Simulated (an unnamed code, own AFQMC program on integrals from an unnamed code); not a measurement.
# CuH (singlet): quantum Monte Carlo beside coupled cluster at distance Cu1–H2 = 4.081 Å, def2-TZVP

Aim: compute CuH (singlet) with auxiliary-field quantum Monte Carlo on the same integrals as coupled cluster, and set the energies side by side.

Program: unnamed code, Gaussian basis, and an in-house AFQMC program on its integrals; all values are calculated. Level of theory: def2-TZVP, frozen cores. These are calculated values, not measurements.

The runs, in order: PBE (unrestricted); r2SCAN (unrestricted); PBE0 (unrestricted); B3LYP (unrestricted); wB97M-V (unrestricted); B2PLYP (unrestricted); CCSD(T) on RHF; Phaseless AFQMC, single-determinant trial on RHF; UHF; CCSD(T) on UHF; Phaseless AFQMC, CISD trial on UHF; Phaseless AFQMC, single-determinant trial on UHF.

1 further run of the same task is left out (it didn't finish).

**1. The geometry**

The geometry derives from a PBE0/def2-TZVP stationary point (not a proven minimum). One bond is set to the value named and the two fragments are kept rigid.

2 atoms, charge 0, spin multiplicity 1.

Atoms are counted from 1 here; the program's logs count them from 0.

No contacts short enough for the rule that draws bonds.

**2. PBE (unrestricted)**

in.yaml reads:

```yaml
crystal:
  periodic: [false, false, false]
  atoms:
    - {symbol: Cu, position_ang: [0.000000, 0.000000, 0.000000]}
    - {symbol: H, position_ang: [0.000000, 0.000000, 4.081000]}
basis:
  gaussian: {orbitals: def2-TZVP}
magnetization: {spin_polarized: true, initial_magnetization: 0}
hamiltonian: {xc: {name: PBE}}
output: {orbitals: {seedname: orbitals}}
```

Command:

```sh
> dft run in.yaml --threads 1 --pin off --events-out ev --progress --plain --max-ram 1843MiB
```

What it wrote:

```text
Functional definition: PBE
  name "PBE"
  cite "Perdew, Burke & Ernzerhof, Phys. Rev. Lett. 77, 3865 (1996) doi:10.1103/PhysRevLett.77.3865"
  parent pbe
  parameter kappa = 0.804
  parameter beta = 0.06672455060314922
  exchange = pbe_x(kappa = kappa, mu = beta*pi^2/3)
  correlation = pbe_c(beta = beta)
497 factors; their error is unknown
mean field evaluation 1: about -44639.1080 eV, gradient 3.9e1 eV
mean field evaluation 2: about -44615.5266 eV, gradient 1.3e2 eV
mean field evaluation 4: about -44598.5805 eV, gradient 1.2e2 eV
mean field evaluation 8: about -44646.1229 eV, gradient 5.0e-2 eV
mean field evaluation 16: about -44646.7971 eV, gradient 9.8e-1 eV
mean field evaluation 32: about -44646.3861 eV, gradient 1.8e1 eV
mean field evaluation 64: about -44640.3752 eV, gradient 4.9e1 eV
mean field evaluation 96: about -44646.9347 eV, gradient 8.6e-4 eV
mean field evaluation 128: about -44646.8471 eV, gradient 4.5e0 eV
mean field -44646.93468060 eV, -1640.7445867328 hartree, gradient 6.7e-5 eV, S^2 0.992573; 11 other end points of the search recorded, 0 dependent functions left out
reference -44646.93472471 eV, -1640.7445883539 hartree; 15, 15 occupied and 36, 36 virtual orbitals, 497 factors
Total energy: -44646.93472471 eV, -1640.7445883539 hartree
```

It took 6.5 s on 1 thread of Arm Neoverse V1, shared host.

From the report: ⟨S²⟩ of the determinant 0.993 (pure singlet: 0.00). The determinant is far from a pure spin state, so its energy mixes those of several spin states (harmless only where they are near-degenerate, as at dissociation).

**3. r2SCAN (unrestricted)**

Edit in.yaml of step 2 so:

```diff
@@ -8,3 +8,2 @@
 magnetization: {spin_polarized: true, initial_magnetization: 0}
-hamiltonian: {xc: {name: PBE}}
-output: {orbitals: {seedname: orbitals}}
+hamiltonian: {xc: {name: r2SCAN}}
```

Same command.

What it wrote:

```text
Functional definition: r2SCAN
  name "r2SCAN"
  cite "Furness, Kaplan, Ning, Perdew & Sun, J. Phys. Chem. Lett. 11, 8208 (2020) doi:10.1021/acs.jpclett.0c02405"
  cite "Furness, Kaplan, Ning, Perdew & Sun, J. Phys. Chem. Lett. 11, 9248 (2020) doi:10.1021/acs.jpclett.0c03077"
  parent r2scan
  parameter k0 = 0.174
  parameter k1 = 0.065
  parameter a1 = 4.9479
  exchange = r2scan_x(k0 = k0, k1 = k1, a1 = a1)
  correlation = r2scan_c
497 factors; their error is unknown
mean field evaluation 1: about -44645.2913 eV, gradient 4.3e1 eV
mean field evaluation 2: about -44619.9434 eV, gradient 1.3e2 eV
mean field evaluation 4: about -44608.4689 eV, gradient 1.1e2 eV
mean field evaluation 8: about -44651.9267 eV, gradient 1.7e-2 eV
mean field evaluation 16: about -44653.0461 eV, gradient 3.2e-2 eV
mean field evaluation 32: about -44652.9556 eV, gradient 7.8e0 eV
mean field evaluation 64: about -44646.8012 eV, gradient 4.9e1 eV
mean field evaluation 96: about -44651.2028 eV, gradient 4.2e0 eV
mean field -44653.04609053 eV, -1640.9691769051 hartree, gradient 2.1e-5 eV, S^2 0.982836; 9 other end points of the search recorded, 0 dependent functions left out
reference -44653.04611159 eV, -1640.9691776791 hartree; 15, 15 occupied and 36, 36 virtual orbitals, 497 factors
Total energy: -44653.04611159 eV, -1640.9691776791 hartree
```

It took 17 s on 1 thread of Arm Neoverse V1, shared host.

From the report: ⟨S²⟩ of the determinant 0.983 (pure singlet: 0.00). The determinant is far from a pure spin state, so its energy mixes those of several spin states (harmless only where they are near-degenerate, as at dissociation).

**4. PBE0 (unrestricted)**

Edit in.yaml of step 3 so:

```diff
@@ -8,2 +8,3 @@
 magnetization: {spin_polarized: true, initial_magnetization: 0}
-hamiltonian: {xc: {name: r2SCAN}}
+hamiltonian: {xc: {name: PBE0}}
+output: {orbitals: {seedname: orbitals}}
```

Same command.

What it wrote:

```text
Functional definition: PBE0
  name "PBE0"
  cite "Adamo & Barone, J. Chem. Phys. 110, 6158 (1999) doi:10.1063/1.478522"
  cite "Perdew, Burke & Ernzerhof, Phys. Rev. Lett. 77, 3865 (1996) doi:10.1103/PhysRevLett.77.3865"
  parent pbe
  parameter a = 0.25
  parameter kappa = 0.804
  parameter beta = 0.06672455060314922
  exchange = (1 - a)*pbe_x(kappa = kappa, mu = beta*pi^2/3) + a*exact_x
  correlation = pbe_c(beta = beta)
521 factors; integrals over basis functions are off by at most 6.6e-4 eV
mean field evaluation 1: about -44641.4682 eV, gradient 4.3e1 eV
mean field evaluation 2: about -44617.8596 eV, gradient 1.2e2 eV
mean field evaluation 4: about -44641.7065 eV, gradient 1.5e1 eV
mean field evaluation 8: about -44644.0167 eV, gradient 9.2e0 eV
mean field evaluation 16: about -44645.6377 eV, gradient 2.0e-3 eV
mean field evaluation 32: about -44629.8951 eV, gradient 1.4e1 eV
mean field evaluation 64: about -44646.8153 eV, gradient 2.5e0 eV
mean field -44646.96266322 eV, -1640.7456150752 hartree, gradient 4.9e-5 eV, S^2 0.993960; 3 other end points of the search recorded, 0 dependent functions left out
reference -44646.96269558 eV, -1640.7456162644 hartree; 15, 15 occupied and 36, 36 virtual orbitals, 521 factors
Total energy: -44646.96269558 eV, -1640.7456162644 hartree
```

It took 3.5 s on 1 thread of Arm Neoverse V1, shared host.

From the report: ⟨S²⟩ of the determinant 0.994 (pure singlet: 0.00). The determinant is far from a pure spin state, so its energy mixes those of several spin states (harmless only where they are near-degenerate, as at dissociation).

**5. B3LYP (unrestricted)**

Edit in.yaml of step 4 so:

```diff
@@ -8,3 +8,2 @@
 magnetization: {spin_polarized: true, initial_magnetization: 0}
-hamiltonian: {xc: {name: PBE0}}
-output: {orbitals: {seedname: orbitals}}
+hamiltonian: {xc: {name: B3LYP}}
```

Launched as before.

What it wrote:

```text
Functional definition: B3LYP
  name "B3LYP"
  cite "Stephens, Devlin, Chabalowski & Frisch, J. Phys. Chem. 98, 11623 (1994) doi:10.1021/j100096a001"
  cite "Becke, Phys. Rev. A 38, 3098 (1988) doi:10.1103/PhysRevA.38.3098"
  cite "Lee, Yang & Parr, Phys. Rev. B 37, 785 (1988) doi:10.1103/PhysRevB.37.785"
  cite "Vosko, Wilk & Nusair, Can. J. Phys. 58, 1200 (1980) doi:10.1139/p80-159"
  parameter a0 = 0.2
  parameter ax = 0.72
  parameter ac = 0.81
  exchange = (1 - a0 - ax)*slater_x + ax*b88_x + a0*exact_x
  correlation = (1 - ac)*vwn_rpa_c + ac*lyp_c
521 factors; integrals over basis functions are off by at most 6.6e-4 eV
mean field evaluation 1: about -44648.7881 eV, gradient 4.2e1 eV
mean field evaluation 2: about -44626.7714 eV, gradient 1.2e2 eV
mean field evaluation 4: about -44648.4097 eV, gradient 2.1e1 eV
mean field evaluation 8: about -44654.0726 eV, gradient 1.4e-3 eV
mean field evaluation 16: about -44655.1105 eV, gradient 3.8e-1 eV
mean field evaluation 32: about -44655.1071 eV, gradient 4.7e-1 eV
mean field evaluation 64: about -44655.1165 eV, gradient 1.6e-2 eV
mean field -44655.11651881 eV, -1641.0452637412 hartree, gradient 8.9e-5 eV, S^2 0.981038; 4 other end points of the search recorded, 0 dependent functions left out
reference -44655.11672269 eV, -1641.0452712337 hartree; 15, 15 occupied and 36, 36 virtual orbitals, 521 factors
Total energy: -44655.11672269 eV, -1641.0452712337 hartree
```

Wall time 4 s (1 thread of Arm Neoverse V1, shared host).

From the report: ⟨S²⟩ of the determinant 0.981 (pure singlet: 0.00). The determinant is far from a pure spin state, so its energy mixes those of several spin states (harmless only where they are near-degenerate, as at dissociation).

**6. wB97M-V (unrestricted)**

Edit in.yaml of step 5 so:

```diff
@@ -8,2 +8,3 @@
 magnetization: {spin_polarized: true, initial_magnetization: 0}
-hamiltonian: {xc: {name: B3LYP}}
+hamiltonian: {xc: {name: wB97M-V}}
+output: {orbitals: {seedname: orbitals}}
```

Launched as before.

What it wrote:

```text
Functional definition: wB97M-V
  name "wB97M-V"
  cite "Mardirossian & Head-Gordon, J. Chem. Phys. 144, 214110 (2016) doi:10.1063/1.4952647"
  cite "Becke, J. Chem. Phys. 107, 8554 (1997) doi:10.1063/1.475007"
  cite "Vydrov & Van Voorhis, J. Chem. Phys. 133, 244103 (2010) doi:10.1063/1.3521275"
  # Of w^i u^j: cxij and so on, Table III.
  parameter omega = 0.3/bohr
  parameter cx = 0.15
  parameter cx01 = 1.007
  parameter cx10 = 0.259
  parameter css00 = 0.443
  parameter css04 = -1.437
  parameter css10 = -4.535
  parameter css20 = -3.390
  parameter css43 = 4.278
  parameter cos00 = 1.000
  parameter cos10 = 1.358
  parameter cos20 = 2.924
  parameter cos21 = -8.812
  parameter cos60 = -1.390
  parameter cos61 = 9.142
  parameter b = 6.0
  parameter c = 0.01
  gx(w, u) = 1 - cx + cx01*u + cx10*w
  gss(w, u) = css00 + css04*u^4 + css10*w + css20*w^2 + css43*w^4*u^3
  gos(w, u) = cos00 + cos10*w + (cos20 + cos21*u)*w^2 + (cos60 + cos61*u)*w^6
  exchange = spin_sum(e_x_unif_sr(omega)*gx(b97_w, b97_u_x)) + cx*exact_x_sr(omega) + exact_x_lr(omega)
  correlation = spin_sum(e_c_pw_mod_same_spin*gss(b97_w, b97_u_same))
      + integral(e_c_pw_mod_opposite_spin*gos(b97_w_opposite, b97_u_opposite)) + vv10(b, c)
521 factors; integrals over basis functions are off by at most 6.6e-4 eV
101 factors; integrals over basis functions are off by at most 8.3e-5 eV
mean field evaluation 1: about -44636.8918 eV, gradient 5.1e1 eV
mean field evaluation 2: about -44278.2443 eV, gradient 3.5e2 eV
mean field evaluation 4: about -44644.3928 eV, gradient 1.2e1 eV
mean field evaluation 8: about -44649.2169 eV, gradient 9.4e-1 eV
mean field evaluation 16: about -44649.2374 eV, gradient 1.7e-3 eV
mean field evaluation 32: about -44650.8425 eV, gradient 7.4e-3 eV
mean field evaluation 64: about -44650.8425 eV, gradient 4.4e-4 eV
mean field evaluation 96: about -44650.8425 eV, gradient 1.9e-2 eV
mean field -44650.84249343 eV, -1640.8881962056 hartree, gradient 6.8e-5 eV, S^2 0.992659; 6 other end points of the search recorded, 0 dependent functions left out
reference -44650.84253569 eV, -1640.8881977584 hartree; 15, 15 occupied and 36, 36 virtual orbitals, 521 factors
Total energy: -44650.84253569 eV, -1640.8881977584 hartree
```

It took 33 s on 1 thread of Arm Neoverse V1, shared host.

From the report: ⟨S²⟩ of the determinant 0.993 (pure singlet: 0.00). The determinant is far from a pure spin state, so its energy mixes those of several spin states (harmless only where they are near-degenerate, as at dissociation).

**7. B2PLYP (unrestricted)**

Edit in.yaml of step 6 so:

```diff
@@ -8,3 +8,3 @@
 magnetization: {spin_polarized: true, initial_magnetization: 0}
-hamiltonian: {xc: {name: wB97M-V}}
-output: {orbitals: {seedname: orbitals}}
+hamiltonian: {xc: {name: B2PLYP}}
+correlation: {electrons: outside_noble_gas}
```

Same command.

What it wrote:

```text
Functional definition: B2PLYP
  name "B2PLYP"
  cite "Grimme, J. Chem. Phys. 124, 034108 (2006) doi:10.1063/1.2148954"
  cite "Becke, Phys. Rev. A 38, 3098 (1988) doi:10.1103/PhysRevA.38.3098"
  cite "Lee, Yang & Parr, Phys. Rev. B 37, 785 (1988) doi:10.1103/PhysRevB.37.785"
  parameter a = 0.53
  parameter c = 0.27
  exchange = (1 - a)*b88_x + a*exact_x
  correlation = (1 - c)*lyp_c + c*(mp2_os + mp2_ss)
521 factors; integrals over basis functions are off by at most 6.6e-4 eV
mean field evaluation 1: about -44631.8120 eV, gradient 5.1e1 eV
mean field evaluation 2: about -44631.8127 eV, gradient 5.1e1 eV
mean field evaluation 4: about -44636.9934 eV, gradient 1.2e1 eV
mean field evaluation 8: about -44639.1744 eV, gradient 6.0e0 eV
mean field evaluation 16: about -44640.0130 eV, gradient 1.3e-2 eV
mean field evaluation 32: about -44641.3386 eV, gradient 5.6e0 eV
mean field evaluation 64: about -44641.7403 eV, gradient 2.2e-2 eV
mean field evaluation 96: about -44620.8646 eV, gradient 5.6e1 eV
mean field -44641.74034690 eV, -1640.5536984902 hartree, gradient 1.0e-6 eV, S^2 0.988880; 3 other end points of the search recorded, 0 dependent functions left out
9 core orbitals not correlated: weight in the atoms' cores, before any rotation towards them, 1.000 or more for the frozen orbitals, at most 0.000 for the correlated occupied ones
reference -44641.74047234 eV, -1640.5537031000 hartree; 6, 6 occupied and 36, 36 virtual orbitals, 521 factors
second order -13.40201204 eV of doubles, -0.00000000 eV of singles
Total energy: -44645.35901559 eV, -1640.6866821117 hartree
```

It took 4.8 s on 1 thread of Arm Neoverse V1, shared host.

From the report: ⟨S²⟩ of the determinant 0.989 (pure singlet: 0.00). The determinant is far from a pure spin state, so its energy mixes those of several spin states (harmless only where they are near-degenerate, as at dissociation).

**8. CCSD(T) on RHF**

in.yaml reads:

```yaml
crystal:
  periodic: [false, false, false]
  atoms:
    - {symbol: Cu, position_ang: [0.000000, 0.000000, 0.000000]}
    - {symbol: H, position_ang: [0.000000, 0.000000, 4.081000]}
basis:
  gaussian: {orbitals: def2-TZVP}
magnetization: {spin_polarized: false}
correlation: {method: ccsd_t, electrons: outside_noble_gas, hamiltonian_folder: ham}
```

Launched as before.

What it wrote:

```text
Functional definition: HF
  name "HF"
  cite "Fock, Z. Phys. 61, 126 (1930) doi:10.1007/BF01340294"
  parent pbe
  exchange = exact_x
  correlation = 0
521 factors; integrals over basis functions are off by at most 6.6e-4 eV
mean field evaluation 1: about -44595.9273 eV, gradient 7.2e1 eV
mean field evaluation 2: about -44595.9273 eV, gradient 7.2e1 eV
mean field evaluation 4: about -44606.5667 eV, gradient 1.9e1 eV
mean field evaluation 8: about -44608.3874 eV, gradient 2.3e-1 eV
mean field evaluation 16: about -44606.5664 eV, gradient 1.9e1 eV
mean field evaluation 32: about -44602.4336 eV, gradient 8.8e1 eV
mean field -44608.38484972 eV, -1639.3279065780 hartree, gradient 1.2e-6 eV, S^2 0.000000; 2 other end points of the search recorded, 0 dependent functions left out; unrestricted orbitals would lower it
mean field evaluation 64: about -44610.9757 eV, gradient 1.8e-2 eV
determinant -44608.38484972 eV, -1639.3279065780 hartree, with singles and doubles -44619.68293108 eV, -1639.7431034100 hartree
determinant -44607.25986348 eV, -1639.2865640963 hartree, with singles and doubles -44618.73560426 eV, -1639.7082897912 hartree
determinant -44607.17646610 eV, -1639.2834992990 hartree, with singles and doubles -44616.18028158 eV, -1639.6143834147 hartree
mean field evaluation 96: about -44610.9577 eV, gradient 1.1e0 eV
mean field evaluation 128: about -44609.8715 eV, gradient 9.1e0 eV
mean field evaluation 160: about -44610.6652 eV, gradient 1.3e-4 eV
mean field evaluation 192: about -44610.6651 eV, gradient 1.4e-2 eV
unrestricted determinant -44610.97570198 eV, -1639.4231186422 hartree, S^2 0.9941
9 core orbitals not correlated: weight in the atoms' cores, before any rotation towards them, 1.000 or more for the frozen orbitals, at most 0.000 for the correlated occupied ones
reference -44608.38484972 eV, -1639.3279065780 hartree; 6, 6 occupied and 36, 36 virtual orbitals, 521 factors
second order -11.78054763 eV of doubles, -0.00000000 eV of singles
cycle   1  -9.97156237 eV  change    9.6e-1 eV  update   1.9e-1
cycle   2  -10.76514761 eV  change   -7.9e-1 eV  update   1.5e-1
cycle   3  -10.86822852 eV  change   -1.0e-1 eV  update   1.4e-1
cycle   4  -11.15451093 eV  change   -2.9e-1 eV  update   1.2e-1
cycle   5  -11.29808068 eV  change   -1.4e-1 eV  update   1.0e-1
cycle   6  -11.45162342 eV  change   -1.5e-1 eV  update   8.4e-2
cycle   7  -11.55451326 eV  change   -1.0e-1 eV  update   6.7e-2
cycle   8  -11.64211544 eV  change   -8.8e-2 eV  update   5.2e-2
cycle   9  -11.90578850 eV  change   -2.6e-1 eV  update   4.0e-2
cycle  10  -11.89754369 eV  change    8.2e-3 eV  update   6.3e-3
cycle  11  -11.88864988 eV  change    8.9e-3 eV  update   2.1e-3
cycle  12  -11.89183664 eV  change   -3.2e-3 eV  update   1.5e-3
cycle  13  -11.89233064 eV  change   -4.9e-4 eV  update   4.6e-4
cycle  14  -11.89147305 eV  change    8.6e-4 eV  update   2.1e-4
cycle  15  -11.89233920 eV  change   -8.7e-4 eV  update   1.7e-4
cycle  16  -11.89160276 eV  change    7.4e-4 eV  update   1.2e-4
cycle  17  -11.89196495 eV  change   -3.6e-4 eV  update   1.3e-4
cycle  18  -11.89194174 eV  change    2.3e-5 eV  update   2.1e-5
cycle  19  -11.89194762 eV  change   -5.9e-6 eV  update   1.0e-5
cycle  20  -11.89196175 eV  change   -1.4e-5 eV  update   3.5e-6
cycle  21  -11.89195927 eV  change    2.5e-6 eV  update   1.1e-6
cycle  22  -11.89195848 eV  change    7.8e-7 eV  update   1.2e-6
perturbative correction -0.91172336 eV, -0.0335052155 hartree
WARN: these amplitudes may be one of several solutions (largest doubles amplitude 0.91, level shift 3.28 eV)
Total energy: -44621.18853156 eV, -1639.7984332071 hartree
```

It took 4.1 s on 1 thread of Arm Neoverse V1, shared host.

From the report: correlation -12.8037 eV; T1 0.135; largest double amplitude 0.91. The report flags that the cluster equations may have other roots.

This run also writes the integrals to the folder ham.

**9. Phaseless AFQMC, single-determinant trial on RHF**

It reads the integrals that the CCSD(T) run on this determinant wrote.

Command:

```sh
> afqmc ham --method phaseless --trial hf --walkers 120 --populations 1 --least-time 40 --time-step 0.005 --steps-per-block 20 --equilibration-blocks 160 --max-blocks 600 --target-error 0.00252 --factor-cut 1e-05 --seed 760 --taylor-order 6
```

What it wrote:

```text
orbitals 42  electrons 6 6  factors 315 of 521
reference energy -1639.32790658 Eh
CCSD correlation -0.43702131 Eh in 18 cycles, weight of the determinant in the CISD state 0.4706
energy of the start -1639.327907 Eh
 block  time / (1/Eh)  mean weight  energy / Eh
     1     0.100  1.0027  -1639.507704
     2     0.200  1.0054  -1639.601006
     3     0.300  1.0042  -1639.640262
     4     0.400  1.0021  -1639.622611
     5     0.500  1.0023  -1639.656164
     6     0.600  1.0015  -1639.748851
     7     0.700  1.0022  -1639.743961
     8     0.800  1.0008  -1639.795053
     9     0.900  1.0009  -1639.748258
    10     1.000  1.0002  -1639.744339
    20     2.000  0.9978  -1639.788080
    39     3.900  0.9995  -1639.719835
    58     5.800  1.0002  -1639.794970
    77     7.700  0.9967  -1639.729149
    96     9.600  1.0020  -1639.768419
   115    11.500  0.9997  -1639.703589
   134    13.400  0.9995  -1639.724334
   153    15.300  1.0019  -1639.782182
   172    17.200  1.0011  -1639.730136
   191    19.100  0.9982  -1639.700529
   210    21.000  0.9946  -1639.686117
   229    22.900  1.0010  -1639.774419
   248    24.800  0.9964  -1639.714096
   267    26.700  1.0003  -1639.714968
   286    28.600  0.9999  -1639.699721
   305    30.500  0.9963  -1639.764009
   324    32.400  1.0022  -1639.717519
   343    34.300  1.0008  -1639.756697
   362    36.200  0.9996  -1639.683663
   381    38.100  0.9952  -1639.745589
   400    40.000  1.0006  -1639.757025
   419    41.900  0.9979  -1639.767865
   438    43.800  1.0014  -1639.686903
   457    45.700  0.9953  -1639.705773
   476    47.600  0.9986  -1639.777627
   495    49.500  1.0029  -1639.794454
   514    51.400  1.0001  -1639.725890
   533    53.300  0.9987  -1639.788960
   552    55.200  0.9992  -1639.774167
   571    57.100  0.9996  -1639.847343
   590    59.000  1.0013  -1639.759519
   609    60.900  0.9983  -1639.776609
   628    62.800  0.9987  -1639.717672
   647    64.700  1.0043  -1639.721960
   666    66.600  0.9987  -1639.678578
   685    68.500  1.0032  -1639.711171
   704    70.400  0.9996  -1639.739446
   723    72.300  1.0000  -1639.682007
   742    74.200  1.0035  -1639.934548
blocks merged  error / Eh  count
     1  0.001927  600
     2  0.002370  300
     4  0.002921  150
     8  0.003344  75
    16  0.003615  37
    32  0.004277  18
    64  0.003995  9
energy -1639.743026 +/- 0.004277 Eh
```

Energy -44619.6808 ± 0.1164 eV. Caveats: constraint bias not in the error; error above the target; other roots.

[end of part 1 of 2]
